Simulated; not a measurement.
# Ca3Lu: relaxation of cell and atoms with PBE

Ca3Lu:

```
Lu Ca
1.0
     5.36177    0.00000    0.00000
     0.00000    5.36177    0.00000
     0.00000    0.00000    5.36177
Lu Ca
1 3
Direct
  0.50000 0.50000 0.50000
  0.00000 0.00000 0.50000
  0.00000 0.50000 0.00000
  0.50000 0.00000 0.00000
```

The cell comes from a database or a generator and needn't be the stable form of this composition.

- Program: an electronic-structure code
- Task: relaxation of cell and atoms
- Functional: PBE
- Potentials or basis: built-in PAW
- Cutoff: 420 eV (not typed: the program's choice for these potentials)
- k mesh: 5 × 5 × 5
- Occupations: fermi-dirac, width 0.05 eV
- Spin: no spin polarisation
- Target pressure: 10 GPa
- Target pressure (GPa): 10

| Property | Result |
| --- | --- |
| Relaxed volume | 28.44 Å³/atom |
| Relaxed cell | a = 4.845 Å, b = 4.845 Å, c = 4.845 Å, α = 90.00°, β = 90.00°, γ = 90.00° |
| Space group after relaxing (to 0.05 Å) | Pm-3m (No. 221) |
| Energy change on relaxing (the enthalpy is what falls) | +264.0 meV/atom |
| Ionic steps | 4 |
| Pressure after relaxing | 10.0 GPa |
| Band gap on the k mesh | none (metal or under the smearing width) |

Step by step:
| step | energy change (eV) | largest force (eV/Å) | volume (Å³) |
| --- | --- | --- | --- |
| 1 | 0.0000 | 0.0000 | 154.14 |
| 2 | 0.2499 | 0.0000 | 132.68 |
| 3 | 1.0545 | 0.0000 | 113.74 |
| 4 | 1.0561 | 0.0000 | 113.74 |

Final structure:
```cif
data_structure
_symmetry_space_group_name_H-M 'P 1'
_symmetry_Int_Tables_number 1
_cell_length_a 4.8452
_cell_length_b 4.8452
_cell_length_c 4.8452
_cell_angle_alpha 90.000
_cell_angle_beta 90.000
_cell_angle_gamma 90.000
_cell_volume 113.74
loop_
_atom_site_label
_atom_site_type_symbol
_atom_site_fract_x
_atom_site_fract_y
_atom_site_fract_z
_atom_site_occupancy
Lu1 Lu 0.50000 0.50000 0.50000 1
Ca1 Ca 0.00000 0.00000 0.50000 1
Ca2 Ca 0.00000 0.50000 0.00000 1
Ca3 Ca 0.50000 0.00000 0.00000 1
```

Levels at points of the mesh, in eV from the Fermi level:
```tsv
k point	band 23	band 24	band 25	band 26	band 27	band 28	band 29	band 30	band 31	band 32
(0.00, 0.00, 0.00)	-5.42	-5.15	-1.43	-1.43	-1.17	-0.17	-0.17	-0.17	2.01	2.01
```

Wall time 7.5 s on 2 threads of Arm Neoverse V2, with other jobs on the host, peak memory 0.41 GiB.

Caveat: the volume moved by over 15 %; the plane-wave basis is chosen anew once the cell has moved, so the energies of steps on either side of that aren't comparable. The run has no spin-orbit coupling, so splittings on Lu are missing.
